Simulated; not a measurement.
# CuF2: magnetic states

Aim: for CuF2, compare magnetic states; the runs are relaxing cell and atoms and single point.

Computed with an electronic-structure code (DFT PBE, scalar-relativistic, plane waves, PAW, unless a step's input says otherwise).

### Step 1. The system as given

Symmetry: P2_1/c, No. 14, monoclinic system. The conventional cell has a = 3.320 Å, b = 4.540 Å, c = 5.343 Å, α = 90.00°, β = 121.44°, γ = 90.00°. Around Cu (site symmetry -1) lie 4 F at 1.91 to 1.93 Å. F (site symmetry 1) has 2 Cu at 1.91 to 1.93 Å as nearest neighbours.

As a file:

```
CELL_PARAMETERS angstrom
6.64000 0.00000 0.00000
0.00000 4.54000 0.00000
-2.78687 0.00000 4.55893
ATOMIC_POSITIONS crystal
Cu 0.00000 0.00000 0.00000
Cu 0.50000 0.00000 0.00000
Cu 0.00000 0.50000 0.50000
Cu 0.50000 0.50000 0.50000
F 0.12800 0.30000 0.30000
F 0.62800 0.30000 0.30000
F 0.37200 0.80000 0.20000
F 0.87200 0.80000 0.20000
F 0.37200 0.70000 0.70000
F 0.87200 0.70000 0.70000
F 0.12800 0.20000 0.80000
F 0.62800 0.20000 0.80000
```

The structure rests on an entry of the Crystallography Open Database; cell or positions may have been set otherwise for this series.

### Step 2. Relaxing cell and atoms: CuF2, moments +−−+

Contents of input.yaml:

```yaml
crystal:
  lattice:
    - [6.64, 0.0, 0.0]
    - [0.0, 4.54, 0.0]
    - [-2.7868682953, 0.0, 4.5589330534]
  atoms:
    - { symbol: Cu, position: [0.0, 0.0, 0.0], spin: 1.0 }
    - { symbol: Cu, position: [0.5, 0.0, 0.0], spin: -1.0 }
    - { symbol: Cu, position: [0.0, 0.5, 0.5], spin: -1.0 }
    - { symbol: Cu, position: [0.5, 0.5, 0.5], spin: 1.0 }
    - { symbol: F, position: [0.128, 0.3, 0.3] }
    - { symbol: F, position: [0.628, 0.3, 0.3] }
    - { symbol: F, position: [0.372, 0.8, 0.2] }
    - { symbol: F, position: [0.872, 0.8, 0.2] }
    - { symbol: F, position: [0.372, 0.7, 0.7] }
    - { symbol: F, position: [0.872, 0.7, 0.7] }
    - { symbol: F, position: [0.128, 0.2, 0.8] }
    - { symbol: F, position: [0.628, 0.2, 0.8] }
magnetization:
  spin_polarized: true
scf:
  occupations: { method: gaussian, width: 0.02 }
output:
  forces: true
  stress: true
  populations: true
  write_density: true
  write_potential: true
  elf: true
  volumetric_format: npy
hamiltonian:
  xc: pbe
relax:
  f_tol: 0.01
  cell: { stress_tol: 0.05 }
kpoints:
  mp_grid: { grid: [4, 6, 5] }
```

The run is started by

```console
$ dft run input.yaml --threads 8 --pin off --max-ram 16384MiB --backend cpu --events-out ev --progress --plain --runs-dir out
```

Log:

```text
Warning: RAYON_NUM_THREADS=8 ignored (pool sized by the plan → 8); use --threads N
Engine: dft, x86_64-unknown-linux-gnu
Pseudopotentials: kind: paw
Pseudopotential: Cu, paw, valence charge 19, recommended cutoff 420 eV (normal), Cu.paw
Pseudopotential: F, paw, valence charge 7, recommended cutoff 420 eV (normal), F.paw
Functional definition: PBE
  parameter kappa = 0.804
  parameter beta = 0.06672455060314922
  exchange = pbe_x(kappa = kappa, mu = beta*pi^2/3)
  correlation = pbe_c(beta = beta)
Crystal: 12 atoms, lattice volume = 137.432 Å³
Basis set: ecut = 420 eV, 2697 PW (Γ), exchange–correlation on 90×64×72 points (8 copies of the dense FFT grid, shifted against one another)
Bands: 82, of which v1, the nominal top of the filled ones, is band 66 counted from 1 (65 counted from 0)
Symmetry: 4 space group operations
Space group: P21/c (ITA 14), of the structure as read, at distance tolerance 5.2e-5 Å
Magnetic group: BNS 14.80 (UNI 87), of the structure as read, at distance tolerance 5.2e-5 Å
k-points: 44 of 120
Non-local potential: Cu, projectors of the file, l = 0: 3, l = 1: 2, l = 2: 3, l = 3: 1
Non-local potential: F, projectors of the file, l = 0: 2, l = 1: 2, l = 2: 1
PAW form: soft (Blöchl's): semilocal exchange-correlation on the pseudo side does not see the compensation charge
PAW one-centre angular grid: Cu, 590 points (default); XC on 64 Gauss nodes
PAW one-centre angular grid: F, 110 points (default); XC on 64 Gauss nodes
Initial density: superposition of atomic densities (chi_scale 0.1, normalization cell, long waves kept (reshape's long-wave potential 0.01 eV rms))
Starting moments: Σ|m| = 4 μB on 4 of 12 sites
Starting magnetic order: antiferromagnet; a translation exchanges its spin sublattices: spin-degenerate at every k-point
Initial wavefunctions: pseudopotential atomic-orbital guess
Functional: x = pbe(κ = 0.804, μ = 0.2195149727645171), c = pbe(β = 0.06672455060314922)
the translation (0.5, 0, 0) carries every atom to within crystal.symmetry.tolerance of an atom of its element with the starting moment reversed, but both spin channels are solved: the dense FFT box has an odd point count along it
SCF iter   1: F=—  HF=-32977.236924 eV  |F-HF|=—  |Δ(HF+E_count)|=         —  Δρ=1.53e-1 (↑1.53e-1 ↓1.53e-1)  dr2=7.04e1  dr2_m=7.52e0  M=0.000 μB ∫|m|=0.724 μB  β_m=0.30  ethr=3.10e-3  ⟨swp⟩=5.9  Hψ=26805  notcnv=0  defer=19
preconditioner: auto → Kerker (q_TF=auto, 2.710 Å⁻¹)  [metal: Δε(μ)=0.005 eV  Ē_g=16.389 eV  σ=0.020 eV  W_gap=0.15  n_scr=42 (ndim 8)  ℏωp=31.7 eV  f_vac=0.125  D(μ)=15.08/eV (n_scr^D=210)]
spin=Collinear: Kerker preconditioning applied to the charge; magnetization (m = ρ↑ − ρ↓) channel mixes plain (no charge-response kernel on spin).
SCF iter   2: F=—  HF=-32963.271840 eV  |F-HF|=—  |Δ(HF+E_count)|=    1.40e1  Δρ=4.45e-2 (↑4.45e-2 ↓4.45e-2)  dr2=4.02e0  dr2_m=1.17e0  M=0.000 μB ∫|m|=1.884 μB  β_m=0.30  ethr=3.10e-3  ⟨swp⟩=3.1  Hψ=15206  notcnv=0  defer=888
preconditioner: auto → Resta (q_TF=auto, 2.710 Å⁻¹)  ε∞=5.0  [insulator: Δε(μ)=0.181 eV  Ē_g=15.757 eV  σ=0.020 eV  W_gap=1.00  n_scr=42 (ndim 8)  ℏωp=31.7 eV  f_vac=0.123  D(μ)=0.00/eV (n_scr^D=0)  ε∞_Penn≈5.0]
spin=Collinear: Resta preconditioning applied to the charge; magnetization (m = ρ↑ − ρ↓) channel mixes plain (no charge-response kernel on spin).
SCF iter   3: F=—  HF=-32962.430437 eV  |F-HF|=—  |Δ(HF+E_count)|=   8.41e-1  Δρ=2.55e-2 (↑2.55e-2 ↓2.55e-2)  dr2=1.21e0  dr2_m=3.26e-1  M=0.000 μB ∫|m|=2.217 μB  β_m=0.30  ethr=3.04e-3  ⟨swp⟩=2.3  Hψ=10638  notcnv=0  defer=934
SCF iter   4: F=—  HF=-32963.028694 eV  |F-HF|=—  |Δ(HF+E_count)|=   5.98e-1  Δρ=1.59e-2 (↑1.59e-2 ↓1.59e-2)  dr2=4.17e-1  dr2_m=1.26e-1  M=0.000 μB ∫|m|=2.647 μB  β_m=1.00  ethr=9.16e-4  ⟨swp⟩=3.0  Hψ=13178  notcnv=0  defer=934
SCF iter   5: F=—  HF=-32963.251186 eV  |F-HF|=—  |Δ(HF+E_count)|=   2.22e-1  Δρ=1.13e-2 (↑1.13e-2 ↓1.13e-2)  dr2=3.04e-1  dr2_m=3.35e-2  M=0.000 μB ∫|m|=2.918 μB  β_m=1.00  ethr=3.16e-4  ⟨swp⟩=3.1  Hψ=13240  notcnv=0  defer=934
SCF iter   6: F=—  HF=-32963.300198 eV  |F-HF|=—  |Δ(HF+E_count)|=   4.90e-2  Δρ=4.47e-3 (↑4.45e-3 ↓4.47e-3)  dr2=5.88e-2  dr2_m=2.75e-3  M=0.000 μB ∫|m|=3.002 μB  β_m=1.00  ethr=2.30e-4  ⟨swp⟩=2.0  Hψ=6756  notcnv=0  defer=934
SCF iter   7: F=—  HF=-32963.333049 eV  |F-HF|=—  |Δ(HF+E_count)|=   3.29e-2  Δρ=1.37e-3 (↑1.37e-3 ↓1.30e-3)  dr2=3.68e-3  dr2_m=1.00e-3  M=0.000 μB ∫|m|=3.050 μB  β_m=0.30  ethr=4.45e-5  ⟨swp⟩=2.7  Hψ=10465  notcnv=0  defer=934
Mixer restart at iter 7: flushing history
spin-set hold released at iteration 7 (site moments contracting): the magnetisation degrees of freedom join the quasi-Newton model from the next iteration; the mixer history was flushed
SCF iter   8: F=—  HF=-32963.370839 eV  |F-HF|=—  |Δ(HF+E_count)|=   3.78e-2  Δρ=1.88e-3 (↑1.81e-3 ↓1.88e-3)  dr2=3.11e-3  dr2_m=3.27e-3  M=0.000 μB ∫|m|=3.093 μB  β_m=0.53  ethr=2.78e-6  ⟨swp⟩=2.5  Hψ=11970  notcnv=0  defer=930
SCF iter   9: F=—  HF=-32963.420010 eV  |F-HF|=—  |Δ(HF+E_count)|=   4.92e-2  Δρ=1.74e-3 (↑1.74e-3 ↓9.44e-4)  dr2=3.27e-3  dr2_m=1.10e-3  M=0.000 μB ∫|m|=3.196 μB  β_m=0.64  ethr=2.36e-6  ⟨swp⟩=2.0  Hψ=12880  notcnv=0  defer=930
SCF iter  10: F=—  HF=-32963.422080 eV  |F-HF|=—  |Δ(HF+E_count)|=   2.07e-3  Δρ=2.50e-3 (↑9.54e-4 ↓2.50e-3)  dr2=1.11e-2  dr2_m=8.13e-4  M=0.000 μB ∫|m|=3.224 μB  β_m=0.49  ethr=2.36e-6  ⟨swp⟩=2.4  Hψ=12706  notcnv=0  defer=930
SCF iter  11: F=—  HF=-32963.420138 eV  |F-HF|=—  |Δ(HF+E_count)|=   1.94e-3  Δρ=6.50e-4 (↑6.50e-4 ↓1.19e-4)  dr2=4.85e-4  dr2_m=1.17e-4  M=0.000 μB ∫|m|=3.220 μB  β_m=0.42  ethr=2.36e-6  ⟨swp⟩=2.0  Hψ=12988  notcnv=0  defer=930
SCF iter  12: F=—  HF=-32963.420062 eV  |F-HF|=—  |Δ(HF+E_count)|=   7.57e-5  Δρ=1.15e-4 (↑9.87e-5 ↓1.15e-4)  dr2=8.23e-6  dr2_m=9.54e-6  M=0.000 μB ∫|m|=3.220 μB  β_m=0.58  ethr=3.67e-7  ⟨swp⟩=2.0  Hψ=8965  notcnv=0  defer=930
SCF iter  13: F=—  HF=-32963.420028 eV  |F-HF|=—  |Δ(HF+E_count)|=   3.41e-5  Δρ=3.26e-5 (↑3.10e-5 ↓3.26e-5)  dr2=9.68e-7  dr2_m=6.85e-7  M=0.000 μB ∫|m|=3.222 μB  β_m=0.79  ethr=6.23e-9  ⟨swp⟩=2.0  Hψ=10686  notcnv=0  defer=930
SCF iter  14: F=—  HF=-32963.420029 eV  |F-HF|=—  |Δ(HF+E_count)|=   1.33e-6  Δρ=7.48e-6 (↑7.25e-6 ↓7.48e-6)  dr2=1.77e-7  dr2_m=7.40e-9  M=0.000 μB ∫|m|=3.222 μB  β_m=0.76  ethr=7.33e-10  ⟨swp⟩=2.0  Hψ=12094  notcnv=0  defer=930
SCF iter  15: F=-32963.420029 eV  HF=-32963.420029 eV  |F-HF|=2.57e-8  |Δ(HF+E_count)|=   4.11e-8  Δρ=2.74e-6 (↑2.74e-6 ↓2.66e-6)  dr2=2.87e-8  dr2_m=6.78e-10  M=0.000 μB ∫|m|=3.222 μB  ethr=7.58e-11  ⟨swp⟩=7.0  Hψ=41462  notcnv=0
SCF 1 converged in 15 iterations: F = -32963.420029 eV  dr2 = 2.87e-8
relax step   1: F+E_penalty+E_count = -32963.42002950 eV  Δ(F+E_penalty+E_count) = +0.000e0 eV  max|allowed force component| = 1.660e-1 eV/Å  Δτ_max = 0.0000 Å  P = +5.426 GPa  Ω = 137.432 Å³  (15 SCF iters, dr2 threshold 1.00e-7 eV, accepted)
[... from here on, the SCF cycles and remarks between the steps are left out, and one step in 2 is shown ...]
relax step   2: F+E_penalty+E_count = -32963.51255193 eV  Δ(F+E_penalty+E_count) = -9.252e-2 eV  max|allowed force component| = 1.080e-1 eV/Å  Δτ_max = 0.0176 Å  P = +2.302 GPa  Ω = 141.398 Å³  energy of the carried Pulay correction = -1.853e-2 eV  (6 SCF iters, dr2 threshold 1.20e-6 eV, accepted)
relax step   4: F+E_penalty+E_count = -32963.53636329 eV  Δ(F+E_penalty+E_count) = -9.146e-4 eV  max|allowed force component| = 5.931e-2 eV/Å  Δτ_max = 0.0354 Å  P = +0.594 GPa  Ω = 145.689 Å³  energy of the carried Pulay correction = -3.800e-2 eV  (8 SCF iters, dr2 threshold 1.12e-6 eV, accepted)
relax step   6: F+E_penalty+E_count = -32963.54083976 eV  Δ(F+E_penalty+E_count) = -1.029e-3 eV  max|allowed force component| = 9.376e-3 eV/Å  Δτ_max = 0.0066 Å  P = +0.002 GPa  Ω = 145.839 Å³  energy of the carried Pulay correction = -3.866e-2 eV  (8 SCF iters, dr2 threshold 3.74e-8 eV, accepted)
relax step   8: F+E_penalty+E_count = -32963.60207128 eV  Δ(F+E_penalty+E_count) = -6.131e-2 eV  max|allowed force component| = 2.259e-3 eV/Å  Δτ_max = 0.0000 Å  P = +0.769 GPa  Ω = 145.878 Å³  stress off target by 1.13e0 GPa  SCF on the basis re-selected at this cell (its energy is not comparable with the rows above)  (10 SCF iters)
relax step  10: F+E_penalty+E_count = -32963.59909846 eV  Δ(F+E_penalty+E_count) = -1.042e-3 eV  max|allowed force component| = 2.155e-3 eV/Å  Δτ_max = 0.0070 Å  P = +0.000 GPa  Ω = 148.329 Å³  energy of the carried Pulay correction = -1.193e-2 eV  (7 SCF iters, dr2 threshold 2.91e-7 eV, accepted)
relax step  12: F+E_penalty+E_count = -32963.61209013 eV  Δ(F+E_penalty+E_count) = +8.321e-4 eV  max|allowed force component| = 1.153e-3 eV/Å  Δτ_max = 0.0032 Å  P = +0.043 GPa  Ω = 148.663 Å³  energy of the carried Pulay correction = -1.551e-3 eV  (7 SCF iters, dr2 threshold 1.62e-7 eV, accepted)
relax step  14: F+E_penalty+E_count = -32963.61389010 eV  Δ(F+E_penalty+E_count) = -2.387e-3 eV  max|allowed force component| = 3.576e-4 eV/Å  Δτ_max = 0.0000 Å  P = +0.010 GPa  Ω = 148.797 Å³  stress off target by 6.90e-2 GPa  SCF on the basis re-selected at this cell (its energy is not comparable with the rows above)  (8 SCF iters)
relax step  16: F+E_penalty+E_count = -32963.61395215 eV  Δ(F+E_penalty+E_count) = -5.282e-4 eV  max|allowed force component| = 1.365e-3 eV/Å  Δτ_max = 0.0000 Å  P = +0.020 GPa  Ω = 148.913 Å³  stress off target by 3.56e-2 GPa  SCF on the basis re-selected at this cell (its energy is not comparable with the rows above)  (7 SCF iters)
[... 1 line left out ...]
SCF converged after 7 iterations
Magnetization: 0.0000 μB (66.0000 up, 66.0000 down)
Absolute magnetization: 3.2209 μB (∫|ρ↑−ρ↓|, with the PAW one-centre terms)
Spin contamination: 1.6264 ħ² per cell (⟨S²⟩ above its minimum at these occupations)
Per-site moments (μB) at R_I (Å): [(0.6230012662572123, 0.7942452141746685), (-0.6230011988640463, 0.7942446098882804), (-0.6230011988640464, 0.7942446098882804), (0.6230012662572117, 0.7942452141746685), (-0.0012633829709337203, 0.7942452141746686), (0.0012633185543800371, 0.7942446098882805), (-0.0012633829709336724, 0.7942452141746689), (0.0012633185543801473, 0.7942446098882805), (0.0012633185543801681, 0.7942446098882804), (-0.0012633829709335854, 0.7942452141746685), (0.0012633185543801956, 0.7942446098882804), (-0.0012633829709335338, 0.7942452141746685)]
Free energy (F): -32963.613952 eV
Harris-Foulkes:  -32963.613952 eV  (|F-HF|=4.37e-11)
Internal energy: -32963.613952 eV  (E = F + TS)
E sigma→0 (E₀):  -32963.613952 eV
Fermi energy:    5.241158 eV
--- Per-component energies (eV) ---
  E_band       = -2501.333157
  E_kinetic    = 2822.850800
  E_local      = -26068.256677  (includes V_loc(G=0)·N_el)
  E_nonlocal   = 2155.516693
  E_hartree    = 11087.780028
  E_xc         = -983.246617
  E_vxc        = -1262.341400  (∫ρ·V_xc dr)
  E_paw        = -8251.494357  (= ΣΔE_a)
  E_vpaw       = -2324.680623  (= ΣTr[D̂ρ^β])
  E_aug_tail   = 0.017933  (compensation charges beyond the density's cutoff)
  E_ewald      = -13726.781755
  E_smearing   = -0.000000  (= −TS)
  E_closure    = -0.000000  (closes the sum)
  Σ components = -32963.613952   (vs F -32963.613952, Δ=0.00e0)
--- Forces (eV/Å), atoms counted from 1 ---
  atom   1  Cu    -0.00000000     0.00000000     0.00000000
  atom   2  Cu     0.00000000     0.00000000     0.00000000
  atom   3  Cu     0.00000000     0.00000000     0.00000000
  atom   4  Cu     0.00000000     0.00000000     0.00000000
  atom   5  F      0.00132101     0.00028840     0.00025371
  atom   6  F      0.00136481     0.00027170     0.00022699
  atom   7  F     -0.00132101     0.00028840    -0.00025371
  atom   8  F     -0.00136481     0.00027170    -0.00022699
  atom   9  F     -0.00136481    -0.00027170    -0.00022699
  atom  10  F     -0.00132101    -0.00028840    -0.00025371
  atom  11  F      0.00136481    -0.00027170     0.00022699
  atom  12  F      0.00132101    -0.00028840     0.00025371
  max |Σ_I F_I| component: 1.08e-19 eV/Å
--- Stress (GPa, compression-positive) ---
        0.027091       0.000000       0.010426
        0.000000       0.010061       0.000000
        0.010427       0.000000       0.022936
  P = ⅓ Tr σ = 0.0200 GPa (0.200 kbar)
--- Band table (eV; the first three rows and the last of 88) ---
[... 4 lines left out ...]
--- Relaxed structure (12 steps of the walk, 12 accepted, 4 SCFs on fresh bases) ---
  F+E_penalty+E_count = -32963.61395215 eV   max|allowed force component| = 1.365e-3 eV/Å   (the final SCF, on the basis selected at the relaxed cell)
  cell:  # Å, volume = 148.9130 Å³
    - [6.901430149650447, -2.2195522193936548e-17, 0.19991949096381248]
    - [-1.5175854030191556e-17, 4.618376910199944, -2.164356949131943e-17]
    - [-2.759330918812431, -1.2418166937597877e-17, 4.5920821938318594]
  atoms:
    - { symbol: Cu, position: [1.878757776892546e-20, -1.39368636916071e-19, 1.8827359599944753e-20] }
    - { symbol: Cu, position: [0.49999999999999994, -1.393686369160712e-19, 0.0] }
    - { symbol: Cu, position: [5.551115123125783e-17, 0.5, 0.5] }
    - { symbol: Cu, position: [0.5, 0.5, 0.5000000000000001] }
    - { symbol: F, position: [0.11765029920947616, 0.2965369036013494, 0.2895938946661012] }
    - { symbol: F, position: [0.6176487321460205, 0.29653704415900695, 0.2895933854530403] }
    - { symbol: F, position: [0.3823497007905238, 0.7965369036013495, 0.21040610533389895] }
    - { symbol: F, position: [0.8823512678539793, 0.7965370441590071, 0.21040661454695977] }
    - { symbol: F, position: [0.3823512678539796, 0.7034629558409929, 0.71040661454696] }
    - { symbol: F, position: [0.882349700790524, 0.7034630963986506, 0.7104061053338989] }
    - { symbol: F, position: [0.11764873214602062, 0.20346295584099308, 0.7895933854530401] }
    - { symbol: F, position: [0.6176502992094761, 0.20346309639865065, 0.7895938946661012] }
--- Löwdin populations: 12 sites ---
  site symbol       q [e]    m [muB]
     0     Cu     17.6881     0.5862
     1     Cu     17.6881    -0.5862
     2     Cu     17.6881    -0.5862
     3     Cu     17.6881     0.5862
     4      F      7.5903    -0.0011
     5      F      7.5903     0.0011
     6      F      7.5903    -0.0011
     7      F      7.5903     0.0011
     8      F      7.5903     0.0011
     9      F      7.5903    -0.0011
    10      F      7.5903     0.0011
    11      F      7.5903    -0.0011
  spilling = 0.003982 (of n_electrons = 132.000000)
```

Run time: 50 s. Hardware: 8 threads of AMD EPYC 9R45 (Zen 5), shared host; peak memory 1.4 GiB.

Step by step:

```
step  energy from step 1 (eV/cell)  largest force component (eV/Å)  pressure (GPa)  volume (Å³)
   1                        0.0000                          0.1660            5.43       137.43
   2                       -0.0925                          0.1080            2.30       141.40
   3                       -0.1154                          0.0563           -0.04       144.94
   4                       -0.1163                          0.0593            0.59       145.69
   5                       -0.1198                          0.0150           -0.04       145.99
   6                       -0.1208                          0.0094            0.00       145.84
   7                       -0.1207                          0.0014           -0.01       145.88
   8                       -0.1820                          0.0023            0.77       145.88
   9                       -0.1780                          0.0031           -0.06       148.25
  10                       -0.1791                          0.0022            0.00       148.33
  11                       -0.1929                          0.0021            0.07       148.33
  12                       -0.1921                          0.0012            0.04       148.66
  13                       -0.1915                          0.0004            0.00       148.80
  14                       -0.1939                          0.0004            0.01       148.80
  15                       -0.1934                          0.0014            0.02       148.91
  16                       -0.1939                          0.0014            0.02       148.91
```

Step 1 is the start. Steps 8, 11, 14, 16 each repeat the geometry before them on a plane-wave basis chosen anew, so the energy can jump there without any move. The walk judges its steps with a correction for the finite basis (Pulay term) that this column leaves out, so accepted steps can climb here and lower ones be refused.

|  | before | after | change |
| --- | --- | --- | --- |
| a (Å) | 6.640 | 6.904 | +4.0 % |
| b (Å) | 4.540 | 4.618 | +1.7 % |
| c (Å) | 5.343 | 5.357 | +0.3 % |
| β (°) | 121.44 | 119.34 | -1.7 % |
| volume (Å³/atom) | 11.45 | 12.41 | +8.4 % |
| shortest distance (Å) | 1.907 | 1.925 | +1.0 % |
| space group (0.01 Å) | P2_1/c | P2_1/c | same |


Per atom:

```tsv
atom	moment in the atom's sphere (μB)	Löwdin electrons
Cu1	0.62	17.69
Cu2	-0.62	17.69
Cu3	-0.62	17.69
Cu4	0.62	17.69
F5	0.00	7.59
F6	0.00	7.59
F7	0.00	7.59
F8	0.00	7.59
F9	0.00	7.59
F10	0.00	7.59
F11	0.00	7.59
F12	0.00	7.59
```

The Löwdin counts miss 0.53 of the 132 electrons, which the atomic orbitals do not span, so they are no charges.

Density in a lattice plane of the grid's cell (edges 6.90 and 5.36 Å, at 0.203 of the third edge), which holds F.

Ten even steps from ' ' (0.02 e/Å³) to '@' (12.59 e/Å³):
```
                                                
    ..--==..                ..====..            
  ..**@@**::              ..**@@**..            
  --####--                --####--              
  ::--::                  ::--::                
                                                
                                                
                                                
                                                
      ....                    ....              
    ::--::                  ::--::              
  ..--::..                ..::::..              
  ....                    ....                  
                                                
                                                
                                                
```
Columns run along the first of these edges and rows up along the second, over one cell in 24 and 16 even steps from the bottom left corner. Atoms in the plane (fractional): F at (0.12, 0.79), F at (0.62, 0.79).

ELF in the same plane.

Ten even steps from ' ' (0.01) to '@' (0.83):
```
....==##@@@@##--    ........==##@@@@##--    ....
..++@@@@@@@@%%--    ......**@@@@@@@@%%--    ....
**@@%%**%%@@##::      ..**@@%%++%%@@##::      ..
%%@@####@@%%==      ..==%%@@####@@%%==      ..==
@@@@@@@@%%==..      ..++%%@@@@@@%%==..      ..++
##%%##++::          ..==##%%##++::          ..==
::::..                ..::::..                ..
      ..--==--..              ..--==--..        
  ..--##%%%%**--          ..--##%%%%**--        
..++%%@@@@@@##--        ..++%%@@@@@@##--        
++%%@@@@@@@@**..      ..++%%@@@@@@@@**..      ..
##@@@@@@@@**::        --##@@@@@@%%**--        --
**%%@@%%++::        ..--**%%@@%%++::          --
------::..            ..--==--::..            ..
....                    ....                    
....  ..--++==..    ........  ..--++==..    ....
```
Columns run along the first of these edges and rows up along the second, over one cell in 24 and 16 even steps from the bottom left corner. Atoms in the plane (fractional): F at (0.12, 0.79), F at (0.62, 0.79).

Both are smooth fields of the valence electrons: close to the nuclei they are not physical.

Spin density (up less down) in a lattice plane of the grid's cell (edges 6.90 and 5.36 Å, at 0.203 of the third edge), which holds F.

Ten even steps from '0' (-0.19 e/Å³) to '9' (0.22 e/Å³):
```
444444444444444444444444
445534444444443354444444
459655444444430344444444
441465444444446334444444
433444444444455444444444
444444444444444444444444
444444444444444444444444
444444444444444444444444
444444444444444444444444
444444444444444444444444
445544444444443344444444
456544444444442354444444
444444444444444444444444
444444444444444444444444
444444444444444444444444
444444444444444444444444
```
Columns run along the first of these edges and rows up along the second, over one cell in 24 and 16 even steps from the bottom left corner. Atoms in the plane (fractional): F at (0.12, 0.79), F at (0.62, 0.79).

Maxima of ELF outside the ion cores: 0.84 beside F, off the lines to its neighbours, 0.6 Å from F; 0.84 in the shell around F, 0.5 Å from F.

(Continued in part 2 of 3.)
